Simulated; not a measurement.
Program: an electronic-structure code.

The input (input.yaml):

```yaml
accuracy: low
crystal:
  lattice:
    - [3.143863, 1.81511, 5.315922]
    - [-3.143863, 1.81511, 5.315922]
    - [0.0, -3.63022, 5.315922]
  atoms:
    - { symbol: Li, position: [0.4817426, 0.38026452, 0.55719576] }
    - { symbol: Li, position: [0.5914691, 0.91974369, 0.48253557] }
    - { symbol: Li, position: [-0.08653773, 0.5092426, 0.50909822] }
    - { symbol: Li, position: [-0.4973882, 0.49836157, 0.05361776] }
    - { symbol: Mo, position: [0.49958964, 0.00076752, 0.02743892] }
    - { symbol: Mo, position: [0.01037753, 0.54611315, -0.03127288] }
    - { symbol: Mo, position: [0.05331021, -0.07238585, 0.46803367] }
    - { symbol: O, position: [0.80287101, 0.22461182, 0.34696646] }
    - { symbol: O, position: [0.31331279, 0.70151519, 0.24890213] }
    - { symbol: O, position: [0.72996609, 0.73873921, 0.24120337] }
    - { symbol: O, position: [0.2344954, 0.23463106, 0.24947926] }
    - { symbol: O, position: [0.69752034, 0.20782822, 0.81949552] }
    - { symbol: O, position: [0.79452337, 0.73589453, 0.68674679] }
    - { symbol: O, position: [0.24031562, 0.73660015, 0.71901215] }
    - { symbol: O, position: [0.24592981, 0.22281696, 0.85845827] }
basis:
  ecutwfc: 420.0
kpoints:
  mp_grid: { grid: [2, 2, 2] }
hamiltonian:
  xc: pbe
scf:
  occupations: { method: fermi_dirac, width: 0.05 }
  lower_state_search: "off"
  max_iter: 68
md:
  timestep: 1
  n_steps: 25
  ensemble: nvt_langevin
  temperature: 800.0
  initial_velocities: maxwell_boltzmann
  seed: 308669
  pressure: 1.0
```

Launched with:

```bash
$ dft run input.yaml --threads 1 --pin off --max-ram 3072MiB --backend cpu --events-out ev --progress --plain --runs-dir out
```

Task: Does this input run?

Result: The program refused the input.

```
Error: invalid value for `md.pressure`: only applies to ensemble: npt_langevin — drop it or switch ensemble
```

Timing: the PBE dynamics run behind this (15 atoms in its input) lasted 0.02 s of wall time on one thread of Arm Neoverse V2. The host was shared, and the program was a development build.
